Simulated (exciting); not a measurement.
# TePd3 (I4/mmm) in exciting: reference runs

Reference runs on TePd3: the cell as given.

All numbers are computed with exciting sodium; they aren't measurements. Logs are shortened: lines on timing, memory, paths and dates and some standing lists are left out, and cuts for length are marked.

### 1 The structure

It takes space group I4/mmm (No. 139, tetragonal). Conventional cell: a = 4.597 Å, b = 4.597 Å, c = 6.535 Å, α = 90.00°, β = 90.00°, γ = 90.00°. Around Te (site symmetry 4/mmm) lie 8 Pd at 2.82 Å. Pd (site symmetry 4/mmm) is surrounded by 8 Pd at 2.82 Å. Pd (site symmetry -4m2) is surrounded by 4 Te at 2.82 Å and 4 Pd at 2.82 Å.

The cell comes from a database or a generator and needn't be the stable form of this composition.

### 2 Single point, PBEsol

input.xml

```xml
<input>
  <title>TePd3</title>
  <structure speciespath="./" tshift="false">
    <crystal scale="1">
      <basevect>-4.343877367806 4.343877367806 6.175055241748</basevect>
      <basevect>4.343877367806 -4.343877367806 6.175055241748</basevect>
      <basevect>4.343877367806 4.343877367806 -6.175055241748</basevect>
    </crystal>
    <species speciesfile="Te.xml" rmt="2.3">
      <atom coord="0.000000000000 0.000000000000 0.000000000000"/>
    </species>
    <species speciesfile="Pd.xml" rmt="2.3">
      <atom coord="0.500000000000 0.500000000000 0.000000000000"/>
      <atom coord="0.250000000000 0.750000000000 0.500000000000"/>
      <atom coord="0.750000000000 0.250000000000 0.500000000000"/>
    </species>
  </structure>
  <groundstate do="fromscratch" ngridk="8 8 8" rgkmax="9" gmaxvr="14" lmaxapw="10" lmaxmat="10" lmaxvr="8" xctype="GGA_PBE_SOL" stype="Fermi Dirac" swidth="0.00183747" nempty="26" ValenceRelativity="iora*" epsengy="1e-05" epspot="1e-05" maxscl="60" tforce="true" outputlevel="normal"/>
</input>
```

Potentials or basis: all-electron LAPW+lo, shipped species files, valence relativity iora*.

On the command line:

```sh
OMP_NUM_THREADS=1 exciting_smp
```

INFO.OUT:

```text
================================================================================
EXCITING SODIUM started
[... 10 lines left out ...]

 Lattice vectors (cartesian) :
     -4.3438773678      4.3438773678      6.1750552417
      4.3438773678     -4.3438773678      6.1750552417
      4.3438773678      4.3438773678     -6.1750552417

 Reciprocal lattice vectors (cartesian) :
      0.0000000000      0.7232231455      0.5087553926
      0.7232231455      0.0000000000      0.5087553926
      0.7232231455      0.7232231455     -0.0000000000

 Unit cell volume                           :     466.0751529734
 Brillouin zone volume                      :       0.5322107644

 Species :    1 (Te)
     parameters loaded from                 :    Te.xml
     name                                   :    tellurium
     nuclear charge                         :     -52.00000000
     electronic charge                      :      52.00000000
     atomic mass                            :  232600.57070000
     muffin-tin radius                      :       2.30000000
     # of radial points in muffin-tin       :     400

     atomic positions (lattice) :
       1 :   0.00000000  0.00000000  0.00000000

 Species :    2 (Pd)
     parameters loaded from                 :    Pd.xml
     name                                   :    palladium
     nuclear charge                         :     -46.00000000
     electronic charge                      :      46.00000000
     atomic mass                            :  193991.79260000
     muffin-tin radius                      :       2.30000000
     # of radial points in muffin-tin       :     350

     atomic positions (lattice) :
       1 :   0.50000000  0.50000000  0.00000000
       2 :   0.25000000  0.75000000  0.50000000
       3 :   0.75000000  0.25000000  0.50000000

 Total number of atoms per unit cell        :       4

 Spin treatment                             :    spin-unpolarised

 Number of Bravais lattice symmetries       :      16
 Number of crystal symmetries               :      16

 k-point grid                               :       8    8    8
 Total number of k-points                   :      59
[... 56 lines left out ...]
 Fermi energy                               :         0.40990105
 Kinetic energy                             :     23017.71730606
 Coulomb energy                             :    -44295.39495700
 Exchange energy                            :      -585.35050615
 Correlation energy                         :       -11.54103096
[... 507 lines left out ...]
 RMS change in effective potential (target) :  0.103644E-08  ( 0.100000E-04)
 Absolute change in total energy   (target) :  0.281379E-06  ( 0.100000E-04)
 Charge distance                   (target) :  0.367443E-09  ( 0.100000E-04)
 Abs. change in max-nonIBS-force   (target) :   0.00000      ( 0.500000E-04)

++++++++++++++++++++++++++++++++++++++++++++++++++++++++++++++++++++++++++++++++
| Convergency criteria checked for the last 2 iterations                       +
| Convergence targets achieved. Performing final SCF iteration                 +
++++++++++++++++++++++++++++++++++++++++++++++++++++++++++++++++++++++++++++++++
 Total energy                               :    -21927.90210749
 _______________________________________________________________
 Fermi energy                               :         0.35387863
 Kinetic energy                             :     22985.91154942
 Coulomb energy                             :    -44315.32166031
 Exchange energy                            :      -586.94209248
 Correlation energy                         :       -11.54990412

 DOS at Fermi energy (states/Ha/cell)       :        57.87684357

 Electron charges :
     core                                   :       120.00000000
     core leakage                           :         0.00211336
     valence                                :        70.00000000
     interstitial                           :         8.24400090
     charge in muffin-tin spheres :
                  atom     1    Te          :        48.90376865
                  atom     2    Pd          :        44.27269791
                  atom     3    Pd          :        44.28976627
                  atom     4    Pd          :        44.28976627
     total charge in muffin-tins            :       181.75599910
     total charge                           :       190.00000000

++++++++++++++++++++++++++++++++++++++++++++++++++++++++++++++++++++++++++++++++
+ Self-consistent loop stopped                                                 +
++++++++++++++++++++++++++++++++++++++++++++++++++++++++++++++++++++++++++++++++
 STATE.OUT is written

--------------------------------------------------------------------------------
- Writing atomic positions and forces                                          -
--------------------------------------------------------------------------------

 Atomic positions (lattice) :
 atom     1  Te  :     0.00000000    0.00000000    0.00000000
 atom     2  Pd  :     0.50000000    0.50000000    0.00000000
 atom     3  Pd  :     0.25000000    0.75000000    0.50000000
 atom     4  Pd  :     0.75000000    0.25000000    0.50000000

 Total atomic forces including IBS (cartesian) :
 atom     1  Te  :     0.00000000    0.00000000    0.00000000
 atom     2  Pd  :     0.00000000    0.00000000   -0.00000000
 atom     3  Pd  :     0.00000000    0.00000000    0.00000000
 atom     4  Pd  :     0.00000000   -0.00000000    0.00000000

 Atomic force components including IBS (cartesian) :
 atom     1  Te  :    -0.00000000   -0.00000000    0.00000000   HF force
                 :     0.00000000   -0.00000000   -0.00000000   core correction
                 :     0.00000000    0.00000000   -0.00000000   IBS correction
 atom     2  Pd  :    -0.00000000   -0.00000000    0.00000000   HF force
                 :     0.00000000    0.00000000    0.00000000   core correction
                 :     0.00000000    0.00000000    0.00000000   IBS correction
 atom     3  Pd  :    -0.00000000    0.00000000   -0.00000000   HF force
                 :     0.00000000    0.00000000    0.00000000   core correction
                 :    -0.00000000    0.00000000   -0.00000000   IBS correction
 atom     4  Pd  :     0.00000000    0.00000000   -0.00000000   HF force
                 :     0.00000000   -0.00000000   -0.00000000   core correction
                 :    -0.00000000    0.00000000   -0.00000000   IBS correction

********************************************************************************
* Groundstate module stopped                                                   *
********************************************************************************

--------------------------------------------------------------------------------
- CAUTION! Warnings have been written in file WARNING.OUT !                    -
--------------------------------------------------------------------------------
================================================================================
| EXCITING SODIUM stopped                                                      =
================================================================================
```

Wall time 8.6 min (1 thread of Arm Neoverse V2, shared host); peak memory 0.21 GiB.

What came out:

* Free energy: -596688.6306 eV
* Band gap on the k mesh: none (metal or under the smearing width)
* All electrons inside the program's atomic spheres: Te 48.90; Pd 44.27, 44.29 (radii Te 2.3, Pd 2.3 bohr)

Caveat: the log's total energy holds no entropy term; the free energy is that total less TS from the occupations.
